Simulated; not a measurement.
# ScBi(100) (Fm-3m bulk, slab 9 Å thick): what a tunnelling microscope would see

Aim: relax ScBi(100) (Fm-3m bulk, slab 9 Å thick), then simulate its STM images at several biases.

Method: DFT PBE, scalar-relativistic, plane waves, PAW.

## Step 1: The starting structure

Symmetry: P4/nmm, No. 129, tetragonal system. Conventional cell: a = 4.260 Å, b = 4.260 Å, c = 29.036 Å, α = 90.00°, β = 90.00°, γ = 90.00°. Sc (site symmetry 4mm) has 5 Bi at 3.01 Å as nearest neighbours. Bi (site symmetry 4mm) is surrounded by 5 Sc at 3.01 Å. Sc (site symmetry 4mm) has 6 Bi at 3.01 Å as nearest neighbours. Bi (site symmetry 4mm) has 6 Sc at 3.01 Å as nearest neighbours.

Coordinates:

```cif
data_structure
_symmetry_space_group_name_H-M 'P 1'
_symmetry_Int_Tables_number 1
_cell_length_a 4.2597
_cell_length_b 4.2597
_cell_length_c 29.0363
_cell_angle_alpha 90.000
_cell_angle_beta 90.000
_cell_angle_gamma 90.000
_cell_volume 526.88
loop_
_atom_site_label
_atom_site_type_symbol
_atom_site_fract_x
_atom_site_fract_y
_atom_site_fract_z
_atom_site_occupancy
Sc1 Sc 0.00000 0.00000 0.34440 1
Bi1 Bi 0.50000 0.50000 0.34440 1
Sc2 Sc 0.50000 0.50000 0.44813 1
Bi2 Bi 0.00000 0.00000 0.44813 1
Sc3 Sc 0.00000 0.00000 0.55187 1
Bi3 Bi 0.50000 0.50000 0.55187 1
Sc4 Sc 0.50000 0.50000 0.65560 1
Bi4 Bi 0.00000 0.00000 0.65560 1
```

Slab cut from the bulk at the bulk's listed lattice constants, lower half held.

## Step 2: Relaxing the atoms

input.yaml reads:

```yaml
crystal:
  lattice:
    - [4.25974888, 0.0, 0.0]
    - [0.0, 4.25974888, 0.0]
    - [0.0, 0.0, 29.0362917338]
  atoms:
    - { symbol: Sc, position: [0.0, 0.0, 0.3443965948] }
    - { symbol: Bi, position: [0.5, 0.5, 0.3443965948] }
    - { symbol: Sc, position: [0.5, 0.5, 0.4481322014] }
    - { symbol: Bi, position: [0.0, 0.0, 0.4481322014] }
    - { symbol: Sc, position: [0.0, 0.0, 0.5518677986] }
    - { symbol: Bi, position: [0.5, 0.5, 0.5518677986] }
    - { symbol: Sc, position: [0.5, 0.5, 0.6556034052] }
    - { symbol: Bi, position: [0.0, 0.0, 0.6556034052] }
basis:
  ecutwfc: 420
  fft_grid_basis: typed
kpoints:
  mp_grid: { grid: [6, 6, 1] }
hamiltonian:
  xc: pbe
scf:
  occupations: { method: gaussian, width: 0.1 }
output:
  forces: true
  eigenvalues: true
efield:
  axis: 3
  dipole_correction: true
  ramp_width: 0.04
relax:
  adjacent_minimum: "off"
  f_tol: 0.04
  max_steps: 40
  constraints: [{ sites: [0, 1, 2, 3] }]
```

Run with:

```console
> dft run input.yaml --threads 1 --pin off --max-ram 2211MiB --backend cpu --events-out ev --progress --plain --runs-dir out
```

Log (excerpt; [...] marks lines left out):

```text
Warning: RAYON_NUM_THREADS=1 ignored (pool sized by the plan → 1); use --threads N
[...]
Pseudopotentials: kind: paw
Pseudopotential: Sc, paw, valence charge 11, recommended cutoff 420 eV (normal), Sc.paw
Pseudopotential: Bi, paw, valence charge 15, recommended cutoff 420 eV (normal), Bi.paw
Functional definition: PBE
[...]
Crystal: 8 atoms, lattice volume = 526.877 Å³
Basis set: ecut = 420 eV, 10249 PW (Γ), exchange–correlation on 60×60×400 points (8 copies of the dense FFT grid, shifted against one another)
Bands: 63, of which v1, the nominal top of the filled ones, is band 52 counted from 1 (51 counted from 0)
Symmetry: 8 space group operations
k-points: 10 of 36
[...]
SCF iter   1: F=—  HF=-58133.665001 eV  |F-HF|=—  |Δ(HF+E_count)|=         —  Δρ=1.43e-3  dr2=2.42e-2  ethr=1.77e-3  p=-0.000 e·Å  D=-9.04e-14 V/Å  ΔV_dip=0.00 eV  dr2_dipole=7.15e-9  V_vac-E_F(+/−)=3.68/3.68 eV  ⟨swp⟩=6.4  Hψ=2561  notcnv=0
[...]
relax step   1: F+E_penalty+E_count = -58133.67003413 eV  Δ(F+E_penalty+E_count) = +0.000e0 eV  max|allowed force component| = 6.210e-1 eV/Å  Δτ_max = 0.0000 Å  (6 SCF iters, dr2 threshold 4.00e-5 eV, accepted)
[...]
relax step   3: F+E_penalty+E_count = -58133.76423866 eV  Δ(F+E_penalty+E_count) = -8.179e-3 eV  max|allowed force component| = 3.696e-2 eV/Å  Δτ_max = 0.0341 Å  (6 SCF iters, dr2 threshold 6.01e-6 eV, accepted)
[...]
SCF converged after 4 iterations
Free energy (F): -58133.764239 eV
[...]
E sigma→0 (E₀):  -58133.760772 eV
Entropy (-TS):   -0.006934 eV (-0.867 meV/atom)
Fermi energy:    2.207016 eV
Dipole field:    D = -0.010352 V/Å  (p = -0.030143 e·Å, saw-weighted, corrected)
Work function:   Φ+ = 4.0728 eV   Φ− = 3.7722 eV
Levels:          The Fermi level and band energies are counted from a zero that moves with the ramp; work functions are not
[...]
--- Forces (eV/Å), atoms counted from 1 ---
  atom   1  Sc     0.00000000     0.00000000     0.62627303
  atom   2  Bi    -0.00000000    -0.00000000    -0.58619107
  atom   3  Sc    -0.00000000    -0.00000000    -0.01776710
  atom   4  Bi    -0.00000000     0.00000000    -0.05271446
  atom   5  Sc     0.00000000     0.00000000     0.02469715
  atom   6  Bi     0.00000000    -0.00000000     0.03675934
  atom   7  Sc    -0.00000000     0.00000000    -0.02226617
  atom   8  Bi    -0.00000000     0.00000000    -0.00880450
[...]
--- Band table (eV; the first three rows and the last of 10) ---
[...]
--- Relaxed structure (4 steps of the walk, 4 accepted, 0 SCFs on fresh bases) ---
  F+E_penalty+E_count = -58133.76423916 eV   max|allowed force component| = 3.676e-2 eV/Å
  atoms:
    - { symbol: Sc, position: [0.0, 0.0, 0.34439659480000007] }
    - { symbol: Bi, position: [0.5, 0.5, 0.34439659480000007] }
    - { symbol: Sc, position: [0.5, 0.5, 0.44813220140000004] }
    - { symbol: Bi, position: [0.0, 0.0, 0.44813220140000004] }
    - { symbol: Sc, position: [2.267154722242707e-18, 0.0, 0.5535796880966807] }
    - { symbol: Bi, position: [0.5, 0.5, 0.5502120386143181] }
    - { symbol: Sc, position: [0.5, 0.5, 0.650207610150314] }
    - { symbol: Bi, position: [7.860043431412775e-18, 0.0, 0.6615383886670207] }
```

It took 2.1 min on 1 thread of Arm Neoverse V1, shared host; peak memory 0.69 GiB.

The steps of the relaxation:

```
step  energy from step 1 (eV/cell)  largest force component (eV/Å)
   1                        0.0000                          0.6210
   2                       -0.0860                          0.3102
   3                       -0.0942                          0.0370
   4                       -0.0942                          0.0368
```

Step 1 is the start.

The cell repeats along c, and a dipole correction in the vacuum removes the field between the copies.

Atoms 1, 2, 3, 4 (counted from 1; the input counts from 0) are held at their places.

This gives work function 4.07 eV (top face), 3.77 eV (bottom face); dipole along +c -0.030 e·Å per cell.

(Part 1 of 2 ends here.)
